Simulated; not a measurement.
# C3H7BO2: a spread of methods and bases, part 2 of 2

Gaussian basis; the settings change from run to run. Earlier steps stand in the parts before.

### Step 7. PBE-QIDH/def2-SVP

Set apart from the defaults: charge +1, multiplicity 2, atoms shaken by 0.15 Å.

Input file in.yaml:

```yaml
crystal:
  periodic: [false, false, false]
  atoms:
    - {symbol: C, position_ang: [-1.940711, -1.434589, 0.256481]}
    - {symbol: B, position_ang: [-1.196644, 0.081096, -0.269134]}
    - {symbol: O, position_ang: [0.260174, -0.117427, 0.043038]}
    - {symbol: C, position_ang: [1.234931, 0.952768, -0.400629]}
    - {symbol: C, position_ang: [2.234060, 0.854849, 0.294385]}
    - {symbol: O, position_ang: [0.606802, 1.400231, -1.218321]}
    - {symbol: H, position_ang: [-1.589558, -2.412354, 0.388152]}
    - {symbol: H, position_ang: [-2.500789, -1.117833, 0.990293]}
    - {symbol: H, position_ang: [-2.358865, -1.526193, -0.763612]}
    - {symbol: H, position_ang: [-1.577224, 1.022477, -0.573296]}
    - {symbol: H, position_ang: [2.907421, 1.477646, -0.192379]}
    - {symbol: H, position_ang: [3.048918, -0.218660, 0.373369]}
    - {symbol: H, position_ang: [1.863542, 0.793735, 1.286258]}
basis:
  gaussian: {orbitals: def2-SVP}
total_charge: 1
magnetization: {spin_polarized: true, initial_magnetization: 1}
hamiltonian: {xc: {name: PBE-QIDH}}
output: {forces: true}
```

Run with:

```sh
> dft run in.yaml --threads 4 --pin off --events-out ev --progress --plain --max-ram 10444MiB
```

Standard output, shortened:

```text
Functional definition: PBE-QIDH
  name "PBE-QIDH"
  cite "Brémond, Sancho-García, Pérez-Jiménez & Adamo, J. Chem. Phys. 141, 031101 (2014) doi:10.1063/1.4890314"
  cite "Perdew, Burke & Ernzerhof, Phys. Rev. Lett. 77, 3865 (1996) doi:10.1103/PhysRevLett.77.3865"
[...]
1194 factors; integrals over basis functions are off by at most 1.3e-3 eV
[...]
mean field -7953.55184274 eV, -292.2876391097 hartree, gradient 1.4e-6 eV, S^2 0.777818; 4 other end points of the search recorded, 0 dependent functions left out
6 core orbitals not correlated: weight in the atoms' cores, before any rotation towards them, 1.000 or more for the frozen orbitals, at most 0.000 for the correlated occupied ones
reference -7953.55185347 eV, -292.2876395039 hartree; 17, 16 occupied and 96, 97 virtual orbitals, 1194 factors
second order -26.28602174 eV of doubles, -0.00000000 eV of singles
[...]
Atom 3 at     1.234931     0.952768    -0.400629 Å, force   -10.242508    -4.046811    -4.290983 eV/Å
Atom 4 at     2.234060     0.854849     0.294385 Å, force    14.480804    -4.734528     6.845754 eV/Å
Atom 5 at     0.606802     1.400231    -1.218321 Å, force    -1.010465     4.850951    -5.547559 eV/Å
Atom 6 at    -1.589558    -2.412354     0.388152 Å, force     1.823989    -1.231241     0.678117 eV/Å
Atom 7 at    -2.500789    -1.117833     0.990293 Å, force    -4.086107     1.679339     4.101130 eV/Å
Atom 8 at    -2.358865    -1.526193    -0.763612 Å, force    -1.030330     0.214061     0.220024 eV/Å
Atom 9 at    -1.577224     1.022477    -0.573296 Å, force    -2.220434     3.865948    -1.502312 eV/Å
Atom 10 at     2.907421     1.477646    -0.192379 Å, force     2.231474     2.495280     0.698816 eV/Å
Atom 11 at     3.048918    -0.218660     0.373369 Å, force    -3.270277     2.775119    -0.853154 eV/Å
Atom 12 at     1.863542     0.793735     1.286258 Å, force     0.520301     1.085771     1.817702 eV/Å
Dipole moment:     0.386128    -0.053127     0.220846 e Å
```

Run time: 6 s. Hardware: 4 threads of Intel Xeon 6975P-C, shared host; peak memory 0.52 GiB.

Largest force 16.703 eV/Å, ⟨S²⟩ 0.778.

### Step 8. PBE0-DH/x2c-TZVPPall

Input file in.yaml:

```yaml
crystal:
  periodic: [false, false, false]
  atoms:
    - {symbol: C, position_ang: [-2.059066, -1.347629, 0.172199]}
    - {symbol: B, position_ang: [-1.211057, -0.092714, -0.173409]}
    - {symbol: O, position_ang: [0.156938, -0.174919, -0.049104]}
    - {symbol: C, position_ang: [0.998741, 0.809142, -0.493788]}
    - {symbol: C, position_ang: [2.271679, 0.821314, 0.287867]}
    - {symbol: O, position_ang: [0.732771, 1.520995, -1.412878]}
    - {symbol: H, position_ang: [-1.472646, -2.201605, 0.514502]}
    - {symbol: H, position_ang: [-2.814488, -1.104064, 0.926821]}
    - {symbol: H, position_ang: [-2.629520, -1.648102, -0.715213]}
    - {symbol: H, position_ang: [-1.691070, 0.949078, -0.511902]}
    - {symbol: H, position_ang: [2.940416, 1.583966, -0.102453]}
    - {symbol: H, position_ang: [2.743425, -0.161730, 0.231057]}
    - {symbol: H, position_ang: [2.054374, 1.011467, 1.341199]}
basis:
  gaussian: {orbitals: x2c-TZVPPall}
hamiltonian: {xc: {name: PBE0-DH}}
```

Launched as before.

Standard output, shortened:

```text
Functional definition: PBE0-DH
  name "PBE0-DH"
  cite "Brémond & Adamo, J. Chem. Phys. 135, 024106 (2011) doi:10.1063/1.3604569"
  cite "Perdew, Burke & Ernzerhof, Phys. Rev. Lett. 77, 3865 (1996) doi:10.1103/PhysRevLett.77.3865"
[...]
1711 factors; integrals over basis functions are off by at most 1.1e-3 eV
[...]
mean field -7991.04391341 eV, -293.6654472936 hartree, gradient 5.9e-6 eV, S^2 0.000000; 0 other end points of the search recorded, 0 dependent functions left out
6 core orbitals not correlated: weight in the atoms' cores, before any rotation towards them, 1.000 or more for the frozen orbitals, at most 0.000 for the correlated occupied ones
reference -7991.04393627 eV, -293.6654481338 hartree; 17, 17 occupied and 261, 261 virtual orbitals, 1711 factors
second order -35.39328409 eV of doubles, -0.00000000 eV of singles
Total energy: -7995.46809678 eV, -293.8280330337 hartree
Relativity: scalar
```

It took 3.5 s on 4 threads of Intel Xeon 6975P-C, shared host; peak memory 0.82 GiB.

### Step 9. PBEsol/pcseg-2

Set apart from the defaults: D3(BJ) with three-body dispersion.

Edit in.yaml of step 8 so:

```diff
@@ -17,3 +17,3 @@
 basis:
-  gaussian: {orbitals: x2c-TZVPPall}
-hamiltonian: {xc: {name: PBE0-DH}}
+  gaussian: {orbitals: pcseg-2}
+hamiltonian: {xc: {name: PBEsol}, dispersion: d3bjatm}
```

Same command.

Standard output:

```text
Functional definition: PBEsol
  name "PBEsol"
  cite "Perdew et al., Phys. Rev. Lett. 100, 136406 (2008) doi:10.1103/PhysRevLett.100.136406"
  cite "Perdew, Burke & Ernzerhof, Phys. Rev. Lett. 77, 3865 (1996) doi:10.1103/PhysRevLett.77.3865"
  parent pbesol
  exchange = pbesol_x
  correlation = pbesol_c
1330 factors; their error is unknown
mean field evaluation 1: about -7941.8971 eV, gradient 9.3e1 eV
mean field evaluation 2: about -7920.1419 eV, gradient 1.3e2 eV
mean field evaluation 4: about -7959.0550 eV, gradient 1.4e1 eV
mean field evaluation 8: about -7959.4599 eV, gradient 2.7e-1 eV
mean field evaluation 16: about -7959.3807 eV, gradient 6.0e-4 eV
mean field -7959.38070232 eV, -292.5018457484 hartree, gradient 3.3e-5 eV, S^2 0.000000; 0 other end points of the search recorded, 0 dependent functions left out
reference -7959.38076051 eV, -292.5018478868 hartree; 23, 23 occupied and 255, 255 virtual orbitals, 1330 factors
Total energy: -7959.46618319 eV, -292.5049871123 hartree
```

Wall time 1.2 s (4 threads of Intel Xeon 6975P-C, shared host); peak memory 0.35 GiB.

### Step 10. rPW86-PBE/def2-SVP

Set apart from the defaults: multiplicity 3, D3(BJ) with three-body dispersion.

Edit in.yaml of step 9 so:

```diff
@@ -17,3 +17,5 @@
 basis:
-  gaussian: {orbitals: pcseg-2}
-hamiltonian: {xc: {name: PBEsol}, dispersion: d3bjatm}
+  gaussian: {orbitals: def2-SVP}
+magnetization: {spin_polarized: true, initial_magnetization: 2}
+hamiltonian: {xc: {name: rPW86-PBE}, dispersion: d3bjatm}
+output: {forces: true}
```

Same command.

Standard output, shortened:

```text
Functional definition: rPW86-PBE
  name "rPW86-PBE"
  cite "Murray, Lee & Langreth, J. Chem. Theory Comput. 5, 2754 (2009) doi:10.1021/ct900365q"
  cite "Perdew, Burke & Ernzerhof, Phys. Rev. Lett. 77, 3865 (1996) doi:10.1103/PhysRevLett.77.3865"
  parent pbe
[...]
1320 factors; their error is unknown
[...]
mean field -8002.90053581 eV, -294.1011701304 hartree, gradient 2.0e-5 eV, S^2 2.005058; 6 other end points of the search recorded, 0 dependent functions left out
[...]
reference -8002.90064430 eV, -294.1011741170 hartree; 24, 22 occupied and 95, 97 virtual orbitals, 1320 factors
Total energy: -8003.12660685 eV, -294.1094780877 hartree
Atom 0 at    -2.059066    -1.347629     0.172199 Å, force    -0.258301    -0.398321     0.136694 eV/Å
Atom 1 at    -1.211057    -0.092714    -0.173409 Å, force    -0.216404     0.203648    -0.106534 eV/Å
[...]
Atom 3 at     0.998741     0.809142    -0.493788 Å, force     2.794284    -4.454535     5.591559 eV/Å
Atom 4 at     2.271679     0.821314     0.287867 Å, force    -0.036030     0.350878    -0.378578 eV/Å
Atom 5 at     0.732771     1.520995    -1.412878 Å, force    -1.822628     4.484892    -5.554043 eV/Å
Atom 6 at    -1.472646    -2.201605     0.514502 Å, force     0.273237    -0.382683     0.161945 eV/Å
Atom 7 at    -2.814488    -1.104064     0.926821 Å, force    -0.299334     0.136878     0.413409 eV/Å
Atom 8 at    -2.629520    -1.648102    -0.715213 Å, force    -0.194009    -0.174447    -0.444755 eV/Å
Atom 9 at    -1.691070     0.949078    -0.511902 Å, force    -0.312345     0.244266    -0.140166 eV/Å
Atom 10 at     2.940416     1.583966    -0.102453 Å, force     0.495368     0.348514    -0.077666 eV/Å
Atom 11 at     2.743425    -0.161730     0.231057 Å, force     0.362781    -0.604045    -0.118801 eV/Å
Atom 12 at     2.054374     1.011467     1.341199 Å, force    -0.077557     0.270363     0.669404 eV/Å
Dipole moment:     0.310240    -0.064537     0.200931 e Å
```

Wall time 4.1 s (4 threads of Intel Xeon 6975P-C, shared host); peak memory 0.34 GiB.

Largest force 7.676 eV/Å, dipole 1.80 D, ⟨S²⟩ 2.005.

### Step 11. All runs side by side

```
               level  charge  multiplicity  geometry  functions  energy (eV)   time
 r2SCAN50/def2-TZVPD       1             2    shaken        291    -7970.770    9 s
          PBE0/6-31G       0             1    shaken         68    -7979.994  0.5 s
        SPW92/6-31G*       0             1   relaxed        104    -7929.703  0.4 s
    LC-wPBE/def2-SVP       0             1   relaxed        119    -7986.316  1.8 s
  r2SCANh/def2-TZVPD       1             2    shaken        291    -7982.949   14 s
   PBE-QIDH/def2-SVP       1             2    shaken        119    -7962.314    6 s
PBE0-DH/x2c-TZVPPall       0             1   relaxed        284    -7995.468  3.5 s
      PBEsol/pcseg-2       0             1   relaxed        278    -7959.466  1.2 s
  rPW86-PBE/def2-SVP       0             3   relaxed        119    -8003.127  4.1 s
```

### Step 12. What came out

What follows sums up all 2 parts.

| quantity | value |
| --- | --- |
| runs | 9 |
| quickest | SPW92/6-31G*, 0.4 s |
| slowest | r2SCANh/def2-TZVPD, 14 s |
| spread of total energies, same state and geometry | 65.8 eV |

What this shows: Run time spans a factor of 34, from SPW92/6-31G* to r2SCANh/def2-TZVPD. The jobs differ in tasks and options as well as level. The totals spread over 66 eV; they can't be compared across methods or bases. At the PBE0-D4/def2-TZVP geometry and in the same state, the sound runs without point charges leave forces up to 0.29 eV/Å (LC-wPBE/def2-SVP).
